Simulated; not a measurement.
**C3H9ClS3Ti: a spread of methods and bases**

How do the results and run time of C3H9ClS3Ti respond when the settings are drawn wide?

Program: an electronic-structure code, Gaussian basis. Level of theory: the settings change from run to run. These are calculated values, not measurements.

**1. The molecule**

An earlier PBE0-D4 in a triple-zeta def2 set relaxation fixed the geometry.

17 atoms, charge 0, spin multiplicity 1.

Atoms are counted from 1 here; the program's logs count them from 0.

Bond lengths: C1–S2 1.816 Å, C1–H9 1.088 Å, C1–H10 1.088 Å, C1–H11 1.090 Å, S2–Ti3 2.270 Å, Ti3–Cl4 2.197 Å, Ti3–S5 2.250 Å, Ti3–S7 2.253 Å, S5–C6 1.824 Å, C6–H12 1.090 Å, C6–H13 1.092 Å, C6–H14 1.089 Å, S7–C8 1.817 Å, C8–H15 1.089 Å, C8–H16 1.090 Å, C8–H17 1.089 Å. Angles: S2–C1–H9 110.3°, S2–C1–H10 110.9°, S2–C1–H11 107.3°, H9–C1–H10 109.4°, H9–C1–H11 109.8°, H10–C1–H11 109.2°, C1–S2–Ti3 107.9°, S2–Ti3–Cl4 110.6°, S2–Ti3–S5 106.9°, S2–Ti3–S7 110.3°, Cl4–Ti3–S5 113.4°, Cl4–Ti3–S7 112.3°, S5–Ti3–S7 103.0°, Ti3–S5–C6 97.0°, S5–C6–H12 108.0°, S5–C6–H13 112.1°, S5–C6–H14 109.2°, H12–C6–H13 108.6° and more.

Geometry (Å):

```mol
C3H9ClS3Ti
  3D, bonds by distance, orders not assigned

 17 16  0  0  0  0  0  0  0  0999 V2000
   -0.7618    1.8812   -0.3640 C   0  0
   -1.1947    0.8706    1.0816 S   0  0
   -0.0118   -1.0636    0.9618 Ti  0  0
    0.3379   -1.8820    2.9709 Cl  0  0
    1.8857   -0.6018   -0.1559 S   0  0
    2.6308    0.4797    1.1094 C   0  0
   -1.0532   -2.5341   -0.3910 S   0  0
   -1.9121   -1.5235   -1.6325 C   0  0
    0.3033    2.1051   -0.3636 H   0  0
   -1.0225    1.3678   -1.2877 H   0  0
   -1.3341    2.8063   -0.2949 H   0  0
    3.1333    1.3001    0.5968 H   0  0
    1.8823    0.8972    1.7858 H   0  0
    3.3567   -0.0914    1.6859 H   0  0
   -2.6702   -0.9068   -1.1528 H   0  0
   -2.3843   -2.2084   -2.3364 H   0  0
   -1.2041   -0.8966   -2.1734 H   0  0
  1  2  8  0
  2  3  8  0
  3  4  8  0
  3  5  8  0
  5  6  8  0
  3  7  8  0
  7  8  8  0
  1  9  8  0
  1 10  8  0
  1 11  8  0
  6 12  8  0
  6 13  8  0
  6 14  8  0
  8 15  8  0
  8 16  8  0
  8 17  8  0
M  END
```

**2. CCSD(T)/cc-pVTZ**

Options: correlated electrons set to outside_noble_gas, high accuracy.

Contents of in.yaml:

```yaml
crystal:
  periodic: [false, false, false]
  atoms:
    - {symbol: C, position_ang: [-0.761845, 1.881158, -0.363977]}
    - {symbol: S, position_ang: [-1.194692, 0.870624, 1.081582]}
    - {symbol: Ti, position_ang: [-0.011792, -1.063638, 0.961831]}
    - {symbol: Cl, position_ang: [0.337883, -1.882022, 2.970946]}
    - {symbol: S, position_ang: [1.885681, -0.601850, -0.155864]}
    - {symbol: C, position_ang: [2.630786, 0.479729, 1.109419]}
    - {symbol: S, position_ang: [-1.053245, -2.534068, -0.390987]}
    - {symbol: C, position_ang: [-1.912054, -1.523469, -1.632523]}
    - {symbol: H, position_ang: [0.303256, 2.105107, -0.363596]}
    - {symbol: H, position_ang: [-1.022479, 1.367827, -1.287687]}
    - {symbol: H, position_ang: [-1.334135, 2.806251, -0.294921]}
    - {symbol: H, position_ang: [3.133299, 1.300069, 0.596841]}
    - {symbol: H, position_ang: [1.882350, 0.897197, 1.785799]}
    - {symbol: H, position_ang: [3.356722, -0.091410, 1.685909]}
    - {symbol: H, position_ang: [-2.670167, -0.906826, -1.152756]}
    - {symbol: H, position_ang: [-2.384342, -2.208384, -2.336380]}
    - {symbol: H, position_ang: [-1.204126, -0.896593, -2.173434]}
basis:
  gaussian: {orbitals: cc-pVTZ}
hamiltonian: {xc: {name: HF}}
correlation: {method: ccsd_t, electrons: outside_noble_gas}
accuracy: high
```

Command:

```bash
$ dft run in.yaml --threads 4 --pin off --events-out ev --progress --plain --max-ram 66560MiB --backend cuda --devices 0, --max-vram 37GiB
```

Log, shortened:

```text
Functional definition: HF
  name "HF"
  cite "Fock, Z. Phys. 61, 126 (1930) doi:10.1007/BF01340294"
  parent pbe
[...]
7734 factors; integrals over basis functions are off by at most 2.3e-8 eV
[...]
mean field -71283.57171399 eV, -2619.6229427490 hartree, gradient 2.1e-8 eV, S^2 0.000000; 0 other end points of the search recorded, 0 dependent functions left out
32 core orbitals not correlated: weight in the atoms' cores, before any rotation towards them, 0.998 or more for the frozen orbitals, at most 0.001 for the correlated occupied ones
reference -71283.57171399 eV, -2619.6229427490 hartree; 25, 25 occupied and 363, 363 virtual orbitals, 7734 factors
second order -39.23721138 eV of doubles, -0.00000000 eV of singles
cycle   1  -38.79883421 eV  change    4.4e-1 eV  update   3.2e-1
[...]
cycle  30  -40.77887260 eV  change    1.0e-9 eV  update   2.6e-9
perturbative correction -2.58291337 eV, -0.0949203155 hartree
Total energy: -71326.93349996 eV, -2621.2164589915 hartree
```

Wall time 1.9 min (1 × H100 (card shared with other runs) with 4 threads of AMD EPYC 7R13, shared host); peak host memory 5 GiB.

T1 0.024.

**3. HSE06/aug-cc-pVDZ**

Options: charge -1, multiplicity 2, finite nuclei.

in.yaml: that of step 2 with these lines changed.

```diff
@@ -21,5 +21,6 @@
 basis:
-  gaussian: {orbitals: cc-pVTZ}
-hamiltonian: {xc: {name: HF}}
-correlation: {method: ccsd_t, electrons: outside_noble_gas}
-accuracy: high
+  gaussian: {orbitals: aug-cc-pVDZ, nuclear_model: gaussian}
+total_charge: -1
+magnetization: {spin_polarized: true, initial_magnetization: 1}
+hamiltonian: {xc: {name: HSE06}}
+output: {forces: true}
```

The command is unchanged.

Log:

```text
Functional definition: HSE06
  name "HSE06"
  cite "Heyd, Scuseria & Ernzerhof, J. Chem. Phys. 118, 8207 (2003) doi:10.1063/1.1564060"
  cite "Krukau, Vydrov, Izmaylov & Scuseria, J. Chem. Phys. 125, 224106 (2006) doi:10.1063/1.2404663"
  cite "Heyd & Scuseria, J. Chem. Phys. 120, 7274 (2004) doi:10.1063/1.1668634"
  cite "Ernzerhof & Perdew, J. Chem. Phys. 109, 3313 (1998) doi:10.1063/1.476928"
  cite "Perdew, Burke & Ernzerhof, Phys. Rev. Lett. 77, 3865 (1996) doi:10.1103/PhysRevLett.77.3865"
  parent pbe
  parameter a = 0.25
  parameter omega = 0.11/bohr
  # The whole range is PBE's own exchange, as in plane waves. The composition of these papers is wPBEh.
  exchange = pbe_x - a*pbe_x_sr(omega) + a*exact_x_sr(omega)
  correlation = pbe_c
3184 factors; integrals over basis functions are off by at most 1.1e-3 eV
337 factors; integrals over basis functions are off by at most 1.2e-6 eV
mean field evaluation 1: about -71372.4599 eV, gradient 4.8e1 eV
mean field evaluation 2: about -71346.8113 eV, gradient 7.9e1 eV
mean field evaluation 4: about -71379.2400 eV, gradient 3.3e1 eV
mean field evaluation 8: about -71383.9205 eV, gradient 6.0e-1 eV
mean field evaluation 16: about -71383.9306 eV, gradient 2.9e-2 eV
mean field evaluation 32: about -71383.9309 eV, gradient 1.3e-4 eV
mean field -71383.93094327 eV, -2623.3110763991 hartree, gradient 8.0e-7 eV, S^2 0.755783; 6 other end points of the search recorded, 0 dependent functions left out
the calculation of the forces begins
reference -71383.93107535 eV, -2623.3110812527 hartree; 58, 57 occupied and 259, 260 virtual orbitals, 3184 factors
Total energy: -71383.93107535 eV, -2623.3110812527 hartree
Atom 0 at    -0.761845     1.881158    -0.363977 Å, force    -0.022405     0.055905     0.133130 eV/Å
Atom 1 at    -1.194692     0.870624     1.081582 Å, force    -0.763899     0.618954     0.457792 eV/Å
Atom 2 at    -0.011792    -1.063638     0.961831 Å, force    -0.130234     0.332231    -0.252924 eV/Å
Atom 3 at     0.337883    -1.882022     2.970946 Å, force     0.376555    -0.662847     1.506010 eV/Å
Atom 4 at     1.885681    -0.601850    -0.155864 Å, force     0.979163    -0.039581    -0.574559 eV/Å
Atom 5 at     2.630786     0.479729     1.109419 Å, force     0.100043     0.136103    -0.262341 eV/Å
Atom 6 at    -1.053245    -2.534068    -0.390987 Å, force    -0.829525    -1.175640    -0.481118 eV/Å
Atom 7 at    -1.912054    -1.523469    -1.632523 Å, force     0.157748    -0.174706    -0.061898 eV/Å
Atom 8 at     0.303256     2.105107    -0.363596 Å, force     0.287475     0.065376    -0.077604 eV/Å
Atom 9 at    -1.022479     1.367827    -1.287687 Å, force    -0.035536    -0.099596    -0.283643 eV/Å
Atom 10 at    -1.334135     2.806251    -0.294921 Å, force    -0.116251     0.296711    -0.092430 eV/Å
Atom 11 at     3.133299     1.300069     0.596841 Å, force     0.216898     0.305069     0.000899 eV/Å
Atom 12 at     1.882350     0.897197     1.785799 Å, force    -0.190366     0.085649     0.155271 eV/Å
Atom 13 at     3.356722    -0.091410     1.685909 Å, force     0.196253    -0.086129     0.189717 eV/Å
Atom 14 at    -2.670167    -0.906826    -1.152756 Å, force    -0.182932     0.202477     0.095675 eV/Å
Atom 15 at    -2.384342    -2.208384    -2.336380 Å, force    -0.173338    -0.091625    -0.257194 eV/Å
Atom 16 at    -1.204126    -0.896593    -2.173434 Å, force     0.130350     0.231650    -0.194783 eV/Å
Dipole moment:     0.039734     0.592219    -0.421077 e Å
```

Run time: 18 s. Hardware: 1 × H100 (card shared with other runs) with 4 threads of AMD EPYC 7R13, shared host; peak host memory 1.2 GiB.

Largest force 1.688 eV/Å, ⟨S²⟩ 0.756.

**4. CAM-B3LYP/aug-cc-pVTZ**

Set apart from the defaults: a grid of angular degree 11.

in.yaml: that of step 3 with these lines changed.

```diff
@@ -21,6 +21,3 @@
 basis:
-  gaussian: {orbitals: aug-cc-pVDZ, nuclear_model: gaussian}
-total_charge: -1
-magnetization: {spin_polarized: true, initial_magnetization: 1}
-hamiltonian: {xc: {name: HSE06}}
-output: {forces: true}
+  gaussian: {orbitals: aug-cc-pVTZ, final_grid: {core_spheres: 5, valence_spheres: 4, degree: 11}}
+hamiltonian: {xc: {name: CAM-B3LYP}}
```

The command is unchanged.

Log, shortened:

```text
Functional definition: CAM-B3LYP
  name "CAM-B3LYP"
  cite "Yanai, Tew & Handy, Chem. Phys. Lett. 393, 51 (2004) doi:10.1016/j.cplett.2004.06.011"
  cite "Iikura, Tsuneda, Yanai & Hirao, J. Chem. Phys. 115, 3540 (2001) doi:10.1063/1.1383587"
  cite "Becke, Phys. Rev. A 38, 3098 (1988) doi:10.1103/PhysRevA.38.3098"
  cite "Lee, Yang & Parr, Phys. Rev. B 37, 785 (1988) doi:10.1103/PhysRevB.37.785"
  cite "Vosko, Wilk & Nusair, Can. J. Phys. 58, 1200 (1980) doi:10.1139/p80-159"
[...]
  # Exact exchange under (alpha + beta erf(omega r))/r, Becke's under what is left of 1/r.
[...]
3228 factors; their error is unknown
1087 factors; integrals over basis functions are off by at most 3.1e-5 eV
[...]
mean field -71410.50793876 eV, -2624.2877629686 hartree, gradient 8.1e-5 eV, S^2 0.000000; 0 other end points of the search recorded, 0 dependent functions left out
reference -71410.50812264 eV, -2624.2877697262 hartree; 57, 57 occupied and 581, 581 virtual orbitals, 3228 factors
Total energy: -71410.50812264 eV, -2624.2877697262 hartree
```

It took 9.5 s on 1 × H100 (card shared with other runs) with 4 threads of AMD EPYC 7R13, shared host; peak host memory 1.3 GiB.

**5. r2SCAN0/x2c-TZVPPall**

in.yaml: that of step 4 with these lines changed.

```diff
@@ -21,3 +21,4 @@
 basis:
-  gaussian: {orbitals: aug-cc-pVTZ, final_grid: {core_spheres: 5, valence_spheres: 4, degree: 11}}
-hamiltonian: {xc: {name: CAM-B3LYP}}
+  gaussian: {orbitals: x2c-TZVPPall}
+hamiltonian: {xc: {name: r2SCAN0}}
+output: {forces: true}
```

The command is unchanged.

Log, shortened:

```text
Functional definition: r2SCAN0
  name "r2SCAN0"
  cite "Bursch, Neugebauer, Ehlert & Grimme, J. Chem. Phys. 156, 134105 (2022) doi:10.1063/5.0086040"
  cite "Furness, Kaplan, Ning, Perdew & Sun, J. Phys. Chem. Lett. 11, 8208 (2020) doi:10.1021/acs.jpclett.0c02405"
  cite "Furness, Kaplan, Ning, Perdew & Sun, J. Phys. Chem. Lett. 11, 9248 (2020) doi:10.1021/acs.jpclett.0c03077"
  parent r2scan
[...]
2809 factors; their error is unknown
[...]
mean field -71649.66080959 eV, -2633.0764688679 hartree, gradient 4.6e-5 eV, S^2 0.000000; 0 other end points of the search recorded, 0 dependent functions left out
[...]
reference -71649.66082291 eV, -2633.0764693577 hartree; 57, 57 occupied and 394, 394 virtual orbitals, 2809 factors
Total energy: -71649.66082291 eV, -2633.0764693577 hartree
Relativity: scalar
[...]
Atom 7 at    -1.912054    -1.523469    -1.632523 Å, force    -0.082141     0.097300    -0.120502 eV/Å
Atom 8 at     0.303256     2.105107    -0.363596 Å, force    -0.180962    -0.035568     0.003444 eV/Å
Atom 9 at    -1.022479     1.367827    -1.287687 Å, force     0.041049     0.086961     0.157564 eV/Å
Atom 10 at    -1.334135     2.806251    -0.294921 Å, force     0.095906    -0.166038    -0.003884 eV/Å
Atom 11 at     3.133299     1.300069     0.596841 Å, force    -0.088496    -0.143510     0.087138 eV/Å
Atom 12 at     1.882350     0.897197     1.785799 Å, force     0.125932    -0.069602    -0.115115 eV/Å
Atom 13 at     3.356722    -0.091410     1.685909 Å, force    -0.126865     0.098860    -0.102188 eV/Å
Atom 14 at    -2.670167    -0.906826    -1.152756 Å, force     0.129714    -0.106233    -0.085263 eV/Å
Atom 15 at    -2.384342    -2.208384    -2.336380 Å, force     0.086320     0.111931     0.128005 eV/Å
Atom 16 at    -1.204126    -0.896593    -2.173434 Å, force    -0.119863    -0.109872     0.090382 eV/Å
Dipole moment:     0.023470     0.589941    -0.484314 e Å
```

It took 6.5 s on 1 × H100 (card shared with other runs) with 4 threads of AMD EPYC 7R13, shared host; peak host memory 1.2 GiB.

Largest force 0.192 eV/Å, dipole 3.67 D.

**6. wB97M-V/def2-SVPD**

Set apart from the defaults: a grid of angular degree 47, the search for lower states set to light.

in.yaml: that of step 5 with these lines changed.

```diff
@@ -21,4 +21,4 @@
 basis:
-  gaussian: {orbitals: x2c-TZVPPall}
-hamiltonian: {xc: {name: r2SCAN0}}
-output: {forces: true}
+  gaussian: {orbitals: def2-SVPD, final_grid: {core_spheres: 20, valence_spheres: 16, degree: 47}}
+hamiltonian: {xc: {name: wB97M-V}}
+scf: {lower_state_search: light}
```

Launched as before.

Log, shortened:

```text
Functional definition: wB97M-V
  name "wB97M-V"
  cite "Mardirossian & Head-Gordon, J. Chem. Phys. 144, 214110 (2016) doi:10.1063/1.4952647"
  cite "Becke, J. Chem. Phys. 107, 8554 (1997) doi:10.1063/1.475007"
  cite "Vydrov & Van Voorhis, J. Chem. Phys. 133, 244103 (2010) doi:10.1063/1.3521275"
  # Of w^i u^j: cxij and so on, Table III.
[...]
  gx(w, u) = 1 - cx + cx01*u + cx10*w
  gss(w, u) = css00 + css04*u^4 + css10*w + css20*w^2 + css43*w^4*u^3
  gos(w, u) = cos00 + cos10*w + (cos20 + cos21*u)*w^2 + (cos60 + cos61*u)*w^6
[...]
      + integral(e_c_pw_mod_opposite_spin*gos(b97_w_opposite, b97_u_opposite)) + vv10(b, c)
2615 factors; their error is unknown
891 factors; integrals over basis functions are off by at most 2.2e-5 eV
[...]
mean field -71382.23786622 eV, -2623.2488569650 hartree, gradient 4.7e-5 eV, S^2 0.000000; 0 other end points of the search recorded, 0 dependent functions left out
reference -71382.23795428 eV, -2623.2488602010 hartree; 57, 57 occupied and 217, 217 virtual orbitals, 2615 factors
Total energy: -71382.23795428 eV, -2623.2488602010 hartree
```

Wall time 5.5 s (1 × H100 (card shared with other runs) with 4 threads of AMD EPYC 7R13, shared host); peak host memory 0.99 GiB.

(Part 1 of 2 ends here.)
